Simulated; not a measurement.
# BN: a point defect seen from the nuclei (Bi on a B site)

Wanted: the field gradients around Bi on a B site in BN, cell charge 0, before and after the neighbours move. The cell is a supercell built from an entry of the Crystallography Open Database (COD) (the entry's cell lengths or inner coordinates differ somewhat from later room-temperature determinations). Planned: a single point, then a relaxation, then a check of xc with symmetry, then r2SCAN.

The COD entry's cell or inner coordinates are ideal or old and differ from later refinements, so a difference from it is no clean test against experiment.

Program: an electronic-structure code. Level of theory: DFT, PBE, plane-wave PAW, default files, scalar-relativistic, as far as a step names no other. These are calculated values, not measurements.

1 further run of the same task is left out (it didn't finish).

### Step 1. The structure to begin with

It takes space group P-6m2 (No. 187, hexagonal). Conventional cell: a = 7.495 Å, b = 7.495 Å, c = 6.636 Å, α = 90.00°, β = 90.00°, γ = 120.00°. Around Bi (site symmetry -6m2) lie 3 N at 1.44 Å. B (site symmetry m) has 3 N at 1.44 Å as nearest neighbours. Around B (site symmetry -6m2) lie 3 N at 1.44 Å. Around B (site symmetry mm2) lie 3 N at 1.44 Å. N (site symmetry -6m2) is surrounded by 3 B at 1.44 Å. Only part of the 14 independent sites is listed.

Structure file:

```cif
data_structure
_symmetry_space_group_name_H-M 'P 1'
_symmetry_Int_Tables_number 1
_cell_length_a 7.4947
_cell_length_b 7.4947
_cell_length_c 6.6357
_cell_angle_alpha 90.000
_cell_angle_beta 90.000
_cell_angle_gamma 120.000
_cell_volume 322.80
loop_
_atom_site_label
_atom_site_type_symbol
_atom_site_fract_x
_atom_site_fract_y
_atom_site_fract_z
_atom_site_occupancy
Bi1 Bi 0.11111 0.22222 0.25000 1
B1 B 0.11111 0.55556 0.25000 1
B2 B 0.11111 0.88889 0.25000 1
B3 B 0.44444 0.22222 0.25000 1
B4 B 0.44444 0.55556 0.25000 1
B5 B 0.44444 0.88889 0.25000 1
B6 B 0.77778 0.22222 0.25000 1
B7 B 0.77778 0.55556 0.25000 1
B8 B 0.77778 0.88889 0.25000 1
B9 B 0.22222 0.11111 0.75000 1
B10 B 0.22222 0.44444 0.75000 1
B11 B 0.22222 0.77778 0.75000 1
B12 B 0.55556 0.11111 0.75000 1
B13 B 0.55556 0.44444 0.75000 1
B14 B 0.55556 0.77778 0.75000 1
B15 B 0.88889 0.11111 0.75000 1
B16 B 0.88889 0.44444 0.75000 1
B17 B 0.88889 0.77778 0.75000 1
N1 N 0.11111 0.22222 0.75000 1
N2 N 0.11111 0.55556 0.75000 1
N3 N 0.11111 0.88889 0.75000 1
N4 N 0.44444 0.22222 0.75000 1
N5 N 0.44444 0.55556 0.75000 1
N6 N 0.44444 0.88889 0.75000 1
N7 N 0.77778 0.22222 0.75000 1
N8 N 0.77778 0.55556 0.75000 1
N9 N 0.77778 0.88889 0.75000 1
N10 N 0.22222 0.11111 0.25000 1
N11 N 0.22222 0.44444 0.25000 1
N12 N 0.22222 0.77778 0.25000 1
N13 N 0.55556 0.11111 0.25000 1
N14 N 0.55556 0.44444 0.25000 1
N15 N 0.55556 0.77778 0.25000 1
N16 N 0.88889 0.11111 0.25000 1
N17 N 0.88889 0.44444 0.25000 1
N18 N 0.88889 0.77778 0.25000 1
```

Atom 1 of the input is the impurity.

### Step 2. Single point at the given positions

File input.yaml:

```yaml
crystal:
  lattice:
    - [7.49472, 0.0, 0.0]
    - [-3.74736, 6.4906179144, 0.0]
    - [0.0, 0.0, 6.6357]
  atoms:
    - { symbol: Bi, position: [0.1111111111, 0.2222222222, 0.25] }
    - { symbol: B, position: [0.1111111111, 0.5555555556, 0.25] }
    - { symbol: B, position: [0.1111111111, 0.8888888889, 0.25] }
    - { symbol: B, position: [0.4444444444, 0.2222222222, 0.25] }
    - { symbol: B, position: [0.4444444444, 0.5555555556, 0.25] }
    - { symbol: B, position: [0.4444444444, 0.8888888889, 0.25] }
    - { symbol: B, position: [0.7777777778, 0.2222222222, 0.25] }
    - { symbol: B, position: [0.7777777778, 0.5555555556, 0.25] }
    - { symbol: B, position: [0.7777777778, 0.8888888889, 0.25] }
    - { symbol: B, position: [0.2222222222, 0.1111111111, 0.75] }
    - { symbol: B, position: [0.2222222222, 0.4444444444, 0.75] }
    - { symbol: B, position: [0.2222222222, 0.7777777778, 0.75] }
    - { symbol: B, position: [0.5555555556, 0.1111111111, 0.75] }
    - { symbol: B, position: [0.5555555556, 0.4444444444, 0.75] }
    - { symbol: B, position: [0.5555555556, 0.7777777778, 0.75] }
    - { symbol: B, position: [0.8888888889, 0.1111111111, 0.75] }
    - { symbol: B, position: [0.8888888889, 0.4444444444, 0.75] }
    - { symbol: B, position: [0.8888888889, 0.7777777778, 0.75] }
    - { symbol: "N", position: [0.1111111111, 0.2222222222, 0.75] }
    - { symbol: "N", position: [0.1111111111, 0.5555555556, 0.75] }
    - { symbol: "N", position: [0.1111111111, 0.8888888889, 0.75] }
    - { symbol: "N", position: [0.4444444444, 0.2222222222, 0.75] }
    - { symbol: "N", position: [0.4444444444, 0.5555555556, 0.75] }
    - { symbol: "N", position: [0.4444444444, 0.8888888889, 0.75] }
    - { symbol: "N", position: [0.7777777778, 0.2222222222, 0.75] }
    - { symbol: "N", position: [0.7777777778, 0.5555555556, 0.75] }
    - { symbol: "N", position: [0.7777777778, 0.8888888889, 0.75] }
    - { symbol: "N", position: [0.2222222222, 0.1111111111, 0.25] }
    - { symbol: "N", position: [0.2222222222, 0.4444444444, 0.25] }
    - { symbol: "N", position: [0.2222222222, 0.7777777778, 0.25] }
    - { symbol: "N", position: [0.5555555556, 0.1111111111, 0.25] }
    - { symbol: "N", position: [0.5555555556, 0.4444444444, 0.25] }
    - { symbol: "N", position: [0.5555555556, 0.7777777778, 0.25] }
    - { symbol: "N", position: [0.8888888889, 0.1111111111, 0.25] }
    - { symbol: "N", position: [0.8888888889, 0.4444444444, 0.25] }
    - { symbol: "N", position: [0.8888888889, 0.7777777778, 0.25] }
kpoints:
  mp_grid: { grid: [3, 3, 3] }
scf:
  occupations: { method: fermi_dirac, width: 0.01 }
hamiltonian:
  xc: pbe
  pseudopotentials: { kind: paw }
output:
  forces: true
  stress: true
  populations: true
  efg:
    quadrupole_moments_barn: { Bi: -0.516, B: 0.04059, "N": 0.02044 }
    contact_densities: true
  write_density: true
  write_potential: true
  elf: true
  volumetric_format: npy
```

Started as:

```bash
> dft run input.yaml --threads 1 --pin off --max-ram 3072MiB --backend cpu --events-out ev --progress --plain --runs-dir out
```

Output:

```text
Warning: RAYON_NUM_THREADS=1 ignored (pool sized by the plan → 1); use --threads N
Bi: output.efg is read without spin–orbit coupling, which moves field gradients at and beside such atoms by some per cent and up to a factor of two; PAW files take it under magnetization.noncollinear and magnetization.spin_orbit
Engine: dft, aarch64-unknown-linux-gnu
Pseudopotentials: kind: paw
Pseudopotential: Bi, paw, valence charge 15, recommended cutoff 420 eV (normal), Bi.paw
Pseudopotential: B, paw, valence charge 3, recommended cutoff 420 eV (normal), B.paw
Pseudopotential: N, paw, valence charge 5, recommended cutoff 420 eV (normal), N.paw
Functional definition: PBE
  parameter kappa = 0.804
  parameter beta = 0.06672455060314922
  exchange = pbe_x(kappa = kappa, mu = beta*pi^2/3)
  correlation = pbe_c(beta = beta)
Crystal: 36 atoms, lattice volume = 322.796 Å³
Basis set: ecut = 420 eV, 6335 PW (Γ), exchange–correlation on 108×108×90 points (8 copies of the dense FFT grid, shifted against one another)
Bands: 114, of which v1, the nominal top of the filled ones, is band 78 counted from 1 (77 counted from 0)
Symmetry: 12 space group operations
Space group: P-6m2 (ITA 187), of the structure as read, at distance tolerance 6.9e-5 Å
k-points: 6 of 27 (time reversal used)
Non-local potential: Bi, projectors of the file, l = 0: 2, l = 1: 2, l = 2: 2, l = 3: 2
Non-local potential: B, projectors of the file, l = 0: 2, l = 1: 2, l = 2: 1
Non-local potential: N, projectors of the file, l = 0: 2, l = 1: 2, l = 2: 1
PAW form: soft (Blöchl's): semilocal exchange-correlation on the pseudo side does not see the compensation charge
PAW one-centre angular grid: Bi, 590 points (default); XC on 64 Gauss nodes
PAW one-centre angular grid: B, 110 points (default); XC on 64 Gauss nodes
PAW one-centre angular grid: N, 110 points (default); XC on 64 Gauss nodes
Initial density: superposition of atomic densities (neutral atoms: chi_scale 0, normalization atom), corrected by the library's trained network
Initial wavefunctions: pseudopotential atomic-orbital guess
Functional: x = pbe(κ = 0.804, μ = 0.2195149727645171), c = pbe(β = 0.06672455060314922)
SCF iter   1: F=—  HF=-21956.926738 eV  |F-HF|=—  |Δ(HF+E_count)|=         —  Δρ=1.66e-2  dr2=2.12e0  ethr=1.77e-3  ⟨swp⟩=8.7  Hψ=3944  notcnv=0  defer=83
preconditioner: auto → LDOS  [insulator: Δε(μ)=0.187 eV  Ē_g=15.712 eV  σ=0.010 eV  W_gap=0.80  n_scr=70 (ndim 8)  ℏωp=25.0 eV  f_vac=0.020  D(μ)=6.50/eV (n_scr^D=28)  ε∞_Penn≈3.5  β→1.0]
SCF iter   2: F=—  HF=-21956.596070 eV  |F-HF|=—  |Δ(HF+E_count)|=   3.31e-1  Δρ=1.61e-2  dr2=7.71e-1  ethr=1.36e-3  ⟨swp⟩=2.5  Hψ=1189  notcnv=0  defer=172
SCF iter   3: F=—  HF=-21956.452282 eV  |F-HF|=—  |Δ(HF+E_count)|=   1.44e-1  Δρ=6.76e-3  dr2=3.41e-1  ethr=4.94e-4  ⟨swp⟩=3.0  Hψ=1161  notcnv=0  defer=165
[... 18 lines left out ...]
SCF iter  22: F=—  HF=-21956.385928 eV  |F-HF|=—  |Δ(HF+E_count)|=   1.89e-8  Δρ=6.07e-6  dr2=1.92e-7  ethr=2.78e-10  ⟨swp⟩=2.0  Hψ=918  notcnv=0  defer=173
SCF iter  23: F=—  HF=-21956.385928 eV  |F-HF|=—  |Δ(HF+E_count)|=   4.85e-9  Δρ=4.47e-6  dr2=1.21e-7  ethr=6.41e-11  ⟨swp⟩=23.0  Hψ=7207  notcnv=0
SCF iter  24: F=-21956.385928 eV  HF=-21956.385928 eV  |F-HF|=6.39e-8  |Δ(HF+E_count)|=   3.51e-9  Δρ=3.52e-6  dr2=9.24e-8  ethr=6.41e-11  ⟨swp⟩=9.0  Hψ=4137  notcnv=0
SCF 1 converged in 24 iterations: F = -21956.385928 eV  dr2 = 9.24e-8
SCF converged after 24 iterations
Free energy (F): -21956.385928 eV
Harris-Foulkes:  -21956.385928 eV  (|F-HF|=6.39e-8)
Internal energy: -21956.374005 eV  (E = F + TS)
E sigma→0 (E₀):  -21956.379967 eV
Entropy (-TS):   -0.011924 eV (-0.331 meV/atom)
Fermi energy:    10.376851 eV
--- Per-component energies (eV) ---
[... 14 lines left out ...]
--- Forces (eV/Å), atoms counted from 1 ---
  atom   1  Bi     0.00000000     0.00000000     0.00000000
  atom   2  B     -0.56432829     2.38808360     0.00000000
  atom   3  B      1.78597692    -1.68276443     0.00000000
  atom   4  B      2.35030520    -0.70531917     0.00000000
[... 58 lines left out ...]
            electrostatic potential = -324.162457 V   contact ρ = 486.802079 e/Å³
  atom  11  B  V_zz =    +2.494208   η = 0.0636   by run symmetry: allowed   C_q = +2.4480 MHz
            electrostatic potential = -324.162457 V   contact ρ = 486.802078 e/Å³
  atom  12  B  V_zz =    +2.604505   η = 0.0175   by run symmetry: allowed   C_q = +2.5562 MHz
            electrostatic potential = -324.269448 V   contact ρ = 486.822738 e/Å³
  atom  13  B  V_zz =    +2.604505   η = 0.0175   by run symmetry: allowed   C_q = +2.5562 MHz
            electrostatic potential = -324.269448 V   contact ρ = 486.822738 e/Å³
  atom  14  B  V_zz =    +2.616353   η = 0.0138   by run symmetry: allowed   C_q = +2.5679 MHz
            electrostatic potential = -324.266524 V   contact ρ = 486.829780 e/Å³
  atom  15  B  V_zz =    +2.604505   η = 0.0175   by run symmetry: allowed   C_q = +2.5562 MHz
            electrostatic potential = -324.269448 V   contact ρ = 486.822738 e/Å³
  atom  16  B  V_zz =    +2.494208   η = 0.0636   by run symmetry: allowed   C_q = +2.4480 MHz
            electrostatic potential = -324.162457 V   contact ρ = 486.802079 e/Å³
  atom  17  B  V_zz =    +2.616353   η = 0.0138   by run symmetry: allowed   C_q = +2.5679 MHz
            electrostatic potential = -324.266524 V   contact ρ = 486.829780 e/Å³
  atom  18  B  V_zz =    +2.616353   η = 0.0138   by run symmetry: allowed   C_q = +2.5679 MHz
            electrostatic potential = -324.266524 V   contact ρ = 486.829780 e/Å³
  atom  19  N  V_zz =    +1.044816   η = 0.0000   by run symmetry: allowed   C_q = +0.5164 MHz
            electrostatic potential = -513.568450 V   contact ρ = 1411.778767 e/Å³
  atom  20  N  V_zz =    -0.116602   η = 0.0185   by run symmetry: allowed   C_q = -0.0576 MHz
            electrostatic potential = -513.938906 V   contact ρ = 1411.293695 e/Å³
  atom  21  N  V_zz =    -0.116602   η = 0.0185   by run symmetry: allowed   C_q = -0.0576 MHz
            electrostatic potential = -513.938906 V   contact ρ = 1411.293695 e/Å³
  atom  22  N  V_zz =    -0.116602   η = 0.0185   by run symmetry: allowed   C_q = -0.0576 MHz
            electrostatic potential = -513.938906 V   contact ρ = 1411.293695 e/Å³
  atom  23  N  V_zz =    -0.116602   η = 0.0185   by run symmetry: allowed   C_q = -0.0576 MHz
            electrostatic potential = -513.938906 V   contact ρ = 1411.293695 e/Å³
  atom  24  N  V_zz =    -0.055236   η = 0.0000   by run symmetry: allowed   C_q = -0.0273 MHz
            electrostatic potential = -514.048432 V   contact ρ = 1411.259866 e/Å³
  atom  25  N  V_zz =    -0.116602   η = 0.0185   by run symmetry: allowed   C_q = -0.0576 MHz
            electrostatic potential = -513.938906 V   contact ρ = 1411.293695 e/Å³
  atom  26  N  V_zz =    -0.071258   η = 0.0000   by run symmetry: allowed   C_q = -0.0352 MHz
            electrostatic potential = -514.037612 V   contact ρ = 1411.259847 e/Å³
  atom  27  N  V_zz =    -0.116602   η = 0.0185   by run symmetry: allowed   C_q = -0.0576 MHz
            electrostatic potential = -513.938906 V   contact ρ = 1411.293695 e/Å³
  atom  28  N  V_zz =    -2.508269   η = 0.1928   by run symmetry: allowed   C_q = -1.2397 MHz
            electrostatic potential = -513.316411 V   contact ρ = 1411.693713 e/Å³
  atom  29  N  V_zz =    -2.508269   η = 0.1928   by run symmetry: allowed   C_q = -1.2397 MHz
            electrostatic potential = -513.316411 V   contact ρ = 1411.693713 e/Å³
  atom  30  N  V_zz =    +0.147550   η = 0.0476   by run symmetry: allowed   C_q = +0.0729 MHz
            electrostatic potential = -513.817711 V   contact ρ = 1411.276085 e/Å³
  atom  31  N  V_zz =    +0.147550   η = 0.0476   by run symmetry: allowed   C_q = +0.0729 MHz
            electrostatic potential = -513.817711 V   contact ρ = 1411.276085 e/Å³
  atom  32  N  V_zz =    +0.624169   η = 0.1644   by run symmetry: allowed   C_q = +0.3085 MHz
            electrostatic potential = -513.399838 V   contact ρ = 1411.196549 e/Å³
  atom  33  N  V_zz =    +0.147550   η = 0.0476   by run symmetry: allowed   C_q = +0.0729 MHz
            electrostatic potential = -513.817711 V   contact ρ = 1411.276085 e/Å³
  atom  34  N  V_zz =    -2.508269   η = 0.1928   by run symmetry: allowed   C_q = -1.2397 MHz
            electrostatic potential = -513.316411 V   contact ρ = 1411.693713 e/Å³
  atom  35  N  V_zz =    +0.624169   η = 0.1644   by run symmetry: allowed   C_q = +0.3085 MHz
            electrostatic potential = -513.399838 V   contact ρ = 1411.196549 e/Å³
  atom  36  N  V_zz =    +0.624169   η = 0.1644   by run symmetry: allowed   C_q = +0.3085 MHz
            electrostatic potential = -513.399838 V   contact ρ = 1411.196549 e/Å³
--- Band table (eV; the first three rows and the last of 6) ---
[... 4 lines left out ...]
--- Löwdin populations: 36 sites ---
  site symbol       q [e]
[... 36 lines left out ...]
  spilling = 0.008359 (of n_electrons = 156.000000)
```

Run time: 77 s. Hardware: 1 thread of Arm Neoverse V1, shared host; peak memory 0.65 GiB.

State: no gap over 0.1 eV on the mesh, largest force 58.782 eV/Å, pressure 51.8 GPa.

The printed gradients, by site: 12 of 14, those nearest the defect, the farthest of each element and the two largest gradients.

| site | atoms | distance from the defect (Å) | V_zz (10²¹ V/m²) | η | C_Q (MHz) |
| --- | --- | --- | --- | --- | --- |
| Bi | 1 | 0.00 | 254.1 | 0.00 | -3170 (²⁰⁹Bi) |
| N28 | 28, 29, 34 | 1.44 | -2.51 | 0.19 | -1.24 (¹⁴N) |
| B2 | 2, 3, 4, 5, … | 2.50 | 1.86 | 0.29 | 1.82 (¹¹B) |
| N32 | 32, 35, 36 | 2.88 | 0.62 | 0.16 | 0.308 (¹⁴N) |
| N19 | 19 | 3.32 | 1.04 | 0.00 | 0.516 (¹⁴N) |
| B10 | 10, 11, 16 | 3.62 | 2.49 | 0.06 | 2.45 (¹¹B) |
| N30 | 30, 31, 33 | 3.82 | 0.15 | 0.05 | 0.073 (¹⁴N) |
| N20 | 20, 21, 22, 23, … | 4.15 | -0.12 | 0.02 | -0.058 (¹⁴N) |
| B6 | 6 | 4.33 | 2.57 | 0.00 | 2.52 (¹¹B) |
| B14 | 14, 17, 18 | 4.40 | 2.62 | 0.01 | 2.57 (¹¹B) |
| B12 | 12, 13, 15 | 5.06 | 2.60 | 0.02 | 2.56 (¹¹B) |
| N26 | 26 | 5.45 | -0.071 | 0.00 | -0.035 (¹⁴N) |

V_zz is the principal component of the electric field gradient with the largest magnitude, η = (V_xx − V_yy)/V_zz and C_Q = eQV_zz/h. Nuclear quadrupole moments: year-2017 set (Pyykkö).

Direction of the V_zz axis (Cartesian unit vector):

| site | atom | x | y | z |
| --- | --- | --- | --- | --- |
| Bi | 1 | 0.00 | 0.00 | 1.00 |
| B2 | 2 | 0.00 | 0.00 | 1.00 |
| B6 | 6 | 0.00 | 0.00 | 1.00 |
| B8 | 8 | 0.00 | 0.00 | 1.00 |
| B10 | 10 | 0.00 | 0.00 | 1.00 |
| B12 | 12 | 0.00 | 0.00 | 1.00 |
| B14 | 14 | 0.00 | 0.00 | 1.00 |
| N19 | 19 | 0.00 | 0.00 | 1.00 |
| N20 | 20 | 0.64 | 0.77 | 0.00 |
| N24 | 24 | 0.00 | 0.00 | 1.00 |

Density in a lattice plane of the grid's cell (edges 7.49 and 7.49 Å, at 0.250 of the third edge), which holds Bi and B and N.

Ten even steps from '0' (0.15 e/Å³) to '9' (7.33 e/Å³):
```
000110000001100000011000
010000000000000001000100
210112322101123221011232
100134431001344310013443
000144310001443100014431
000133100001331000013310
000111000001110000011100
000000000000000000000000
110011111100111111001111
210123432101234321012343
100135531001344310013443
000245310001443100014431
001243100001220000012200
013563100001100000011000
148984100000000000000000
369963221100112211001122
356545532101244321012454
122245420001444200014553
000234200001342000013421
000121000001210000012100
```
Columns run along the first of these edges and rows up along the second, over one cell in 24 and 20 even steps from the bottom left corner. Atoms in the plane (fractional): Bi at (0.11, 0.22), B at (0.11, 0.56), B at (0.11, 0.89), B at (0.44, 0.22), B at (0.44, 0.56), B at (0.44, 0.89), B at (0.78, 0.22), B at (0.78, 0.56), B at (0.78, 0.89), N at (0.22, 0.11), N at (0.22, 0.44), N at (0.22, 0.78), N at (0.56, 0.11), N at (0.56, 0.44), N at (0.56, 0.78), N at (0.89, 0.11), N at (0.89, 0.44), N at (0.89, 0.78).

ELF in the same plane.

Ten even steps from '0' (0.01) to '9' (0.92):
```
123553211245542112354321
750027767500267675003776
960499789704997897149978
954883289548932895498328
525852575257625752585257
015888741158987411589874
015897300158973001589730
332223333322233333222333
860048878600587786005887
961698689616985897179858
844871288458712884597128
314765763157657731576567
014566520158996201589962
132112311257752101478621
420002444410145554101444
410015789601897897017877
411266489628963896389647
433661387358613873586137
224777862157777511587775
014899510159995101599841
```
Columns run along the first of these edges and rows up along the second, over one cell in 24 and 20 even steps from the bottom left corner. Atoms in the plane (fractional): Bi at (0.11, 0.22), B at (0.11, 0.56), B at (0.11, 0.89), B at (0.44, 0.22), B at (0.44, 0.56), B at (0.44, 0.89), B at (0.78, 0.22), B at (0.78, 0.56), B at (0.78, 0.89), N at (0.22, 0.11), N at (0.22, 0.44), N at (0.22, 0.78), N at (0.56, 0.11), N at (0.56, 0.44), N at (0.56, 0.78), N at (0.89, 0.11), N at (0.89, 0.44), N at (0.89, 0.78).

Both are smooth fields of the valence electrons: close to the nuclei they are not physical.

The highest ELF values outside the cores: 0.94 on the B–N line, 0.6 Å from B; 0.92 on the N–B line, 0.7 Å from N; 0.80 beside N, off the lines to its neighbours, 0.7 Å from N.

(Continued in part 2 of 4.)
